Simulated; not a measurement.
# Ti2O3: the cost of one run

Program: an electronic-structure code. Level of theory: DFT PBE, scalar-relativistic, plane waves, PAW. These are calculated values, not measurements.

## (1) The structure to begin with

Symmetry: P2_1/m, No. 11, monoclinic system. The conventional cell has a = 5.156 Å, b = 3.015 Å, c = 7.231 Å, α = 90.00°, β = 101.75°, γ = 90.00°. Ti (site symmetry m) has 6 O at 1.93 to 2.16 Å in its first shell of neighbours. Ti (site symmetry m) is surrounded by 6 O at 2.03 to 2.12 Å. O (site symmetry m) has 5 Ti at 2.08 to 2.16 Å in its first shell of neighbours. O (site symmetry m) has 3 Ti at 1.93 to 2.03 Å in its first shell of neighbours. Around O (site symmetry m) lie 4 Ti at 2.01 to 2.07 Å.

Coordinates:

```
Ti O
1.0
    10.31101    0.00000    0.00000
     0.00000    9.04490    0.00000
    -1.47251    0.00000    7.07988
Ti O
24 36
Direct
  0.07967 0.08333 0.65963
  0.07967 0.41667 0.65963
  0.07967 0.75000 0.65963
  0.57967 0.08333 0.65963
  0.57967 0.41667 0.65963
  0.57967 0.75000 0.65963
  0.13379 0.08333 0.02355
  0.13379 0.41667 0.02355
  0.13379 0.75000 0.02355
  0.63379 0.08333 0.02355
  0.63379 0.41667 0.02355
  0.63379 0.75000 0.02355
  0.36621 0.25000 0.97645
  0.36621 0.58333 0.97645
  0.36621 0.91667 0.97645
  0.86621 0.25000 0.97645
  0.86621 0.58333 0.97645
  0.86621 0.91667 0.97645
  0.42033 0.25000 0.34037
  0.42033 0.58333 0.34037
  0.42033 0.91667 0.34037
  0.92033 0.25000 0.34037
  0.92033 0.58333 0.34037
  0.92033 0.91667 0.34037
  0.02971 0.25000 0.84813
  0.02971 0.58333 0.84813
  0.02971 0.91667 0.84813
  0.52971 0.25000 0.84813
  0.52971 0.58333 0.84813
  0.52971 0.91667 0.84813
  0.10534 0.25000 0.50476
  0.10534 0.58333 0.50476
  0.10534 0.91667 0.50476
  0.60535 0.25000 0.50476
  0.60535 0.58333 0.50476
  0.60535 0.91667 0.50476
  0.25858 0.08333 0.83273
  0.25858 0.41667 0.83273
  0.25858 0.75000 0.83273
  0.75858 0.08333 0.83273
  0.75858 0.41667 0.83273
  0.75858 0.75000 0.83273
  0.24142 0.25000 0.16727
  0.24142 0.58333 0.16727
  0.24142 0.91667 0.16727
  0.74142 0.25000 0.16727
  0.74142 0.58333 0.16727
  0.74142 0.91667 0.16727
  0.39465 0.08333 0.49524
  0.39465 0.41667 0.49524
  0.39465 0.75000 0.49524
  0.89465 0.08333 0.49524
  0.89465 0.41667 0.49524
  0.89465 0.75000 0.49524
  0.47029 0.08333 0.15187
  0.47029 0.41667 0.15187
  0.47029 0.75000 0.15187
  0.97029 0.08333 0.15187
  0.97029 0.41667 0.15187
  0.97029 0.75000 0.15187
```

The runs take a perfect supercell of 60 atoms; the defect goes to fractional position (0.030, 0.250, 0.848).

## (2) The perfect supercell

input.yaml

```yaml
crystal:
  lattice:
    - [10.311007, 0.0, 0.0]
    - [0.0, 9.044902, 0.0]
    - [-1.472514, 0.0, 7.079878]
  atoms:
    - { symbol: Ti, position: [0.079672, 0.083333, 0.659634] }
    - { symbol: Ti, position: [0.079672, 0.416667, 0.659634] }
    - { symbol: Ti, position: [0.079672, 0.75, 0.659634] }
    - { symbol: Ti, position: [0.579672, 0.083333, 0.659634] }
    - { symbol: Ti, position: [0.579672, 0.416667, 0.659634] }
    - { symbol: Ti, position: [0.579672, 0.75, 0.659634] }
    - { symbol: Ti, position: [0.133788, 0.083333, 0.023548] }
    - { symbol: Ti, position: [0.133788, 0.416667, 0.023548] }
    - { symbol: Ti, position: [0.133788, 0.75, 0.023548] }
    - { symbol: Ti, position: [0.633788, 0.083333, 0.023548] }
    - { symbol: Ti, position: [0.633788, 0.416667, 0.023548] }
    - { symbol: Ti, position: [0.633788, 0.75, 0.023548] }
    - { symbol: Ti, position: [0.366212, 0.25, 0.976452] }
    - { symbol: Ti, position: [0.366212, 0.583333, 0.976452] }
    - { symbol: Ti, position: [0.366212, 0.916667, 0.976452] }
    - { symbol: Ti, position: [0.866212, 0.25, 0.976452] }
    - { symbol: Ti, position: [0.866212, 0.583333, 0.976452] }
    - { symbol: Ti, position: [0.866212, 0.916667, 0.976452] }
    - { symbol: Ti, position: [0.420328, 0.25, 0.340366] }
    - { symbol: Ti, position: [0.420328, 0.583333, 0.340366] }
    - { symbol: Ti, position: [0.420328, 0.916667, 0.340366] }
    - { symbol: Ti, position: [0.920328, 0.25, 0.340366] }
    - { symbol: Ti, position: [0.920328, 0.583333, 0.340366] }
    - { symbol: Ti, position: [0.920328, 0.916667, 0.340366] }
    - { symbol: O, position: [0.029706, 0.25, 0.848129] }
    - { symbol: O, position: [0.029706, 0.583333, 0.848129] }
    - { symbol: O, position: [0.029706, 0.916667, 0.848129] }
    - { symbol: O, position: [0.529706, 0.25, 0.848129] }
    - { symbol: O, position: [0.529706, 0.583333, 0.848129] }
    - { symbol: O, position: [0.529706, 0.916667, 0.848129] }
    - { symbol: O, position: [0.105345, 0.25, 0.50476] }
    - { symbol: O, position: [0.105345, 0.583333, 0.50476] }
    - { symbol: O, position: [0.105345, 0.916667, 0.50476] }
    - { symbol: O, position: [0.605345, 0.25, 0.50476] }
    - { symbol: O, position: [0.605345, 0.583333, 0.50476] }
    - { symbol: O, position: [0.605345, 0.916667, 0.50476] }
    - { symbol: O, position: [0.258582, 0.083333, 0.832732] }
    - { symbol: O, position: [0.258582, 0.416667, 0.832732] }
    - { symbol: O, position: [0.258582, 0.75, 0.832732] }
    - { symbol: O, position: [0.758582, 0.083333, 0.832732] }
    - { symbol: O, position: [0.758582, 0.416667, 0.832732] }
    - { symbol: O, position: [0.758582, 0.75, 0.832732] }
    - { symbol: O, position: [0.241418, 0.25, 0.167268] }
    - { symbol: O, position: [0.241418, 0.583333, 0.167268] }
    - { symbol: O, position: [0.241418, 0.916667, 0.167268] }
    - { symbol: O, position: [0.741418, 0.25, 0.167268] }
    - { symbol: O, position: [0.741418, 0.583333, 0.167268] }
    - { symbol: O, position: [0.741418, 0.916667, 0.167268] }
    - { symbol: O, position: [0.394655, 0.083333, 0.49524] }
    - { symbol: O, position: [0.394655, 0.416667, 0.49524] }
    - { symbol: O, position: [0.394655, 0.75, 0.49524] }
    - { symbol: O, position: [0.894655, 0.083333, 0.49524] }
    - { symbol: O, position: [0.894655, 0.416667, 0.49524] }
    - { symbol: O, position: [0.894655, 0.75, 0.49524] }
    - { symbol: O, position: [0.470294, 0.083333, 0.151871] }
    - { symbol: O, position: [0.470294, 0.416667, 0.151871] }
    - { symbol: O, position: [0.470294, 0.75, 0.151871] }
    - { symbol: O, position: [0.970294, 0.083333, 0.151871] }
    - { symbol: O, position: [0.970294, 0.416667, 0.151871] }
    - { symbol: O, position: [0.970294, 0.75, 0.151871] }
basis:
  ecutwfc: 420
  fft_grid_basis: typed
kpoints:
  mp_grid: { grid: [1, 1, 2] }
hamiltonian:
  xc: pbe
  pseudopotentials: { kind: paw }
scf:
  occupations: { method: gaussian, width: 0.05 }
output:
  forces: true
  stress: false
  eigenvalues: true
  bader: false
  write_density: true
  volumetric_format: npy
```

The run is started by

```console
> dft run input.yaml --threads 8 --pin off --max-ram 16384MiB --backend cpu --events-out ev --progress --plain --runs-dir out
```

Q: Estimate wall time and peak memory on 8 threads of Intel Xeon Platinum 8259CL at 2.50GHz (Skylake/Cascade Lake), shared host.

About 5.8 s, with a peak of 2.3 GiB.
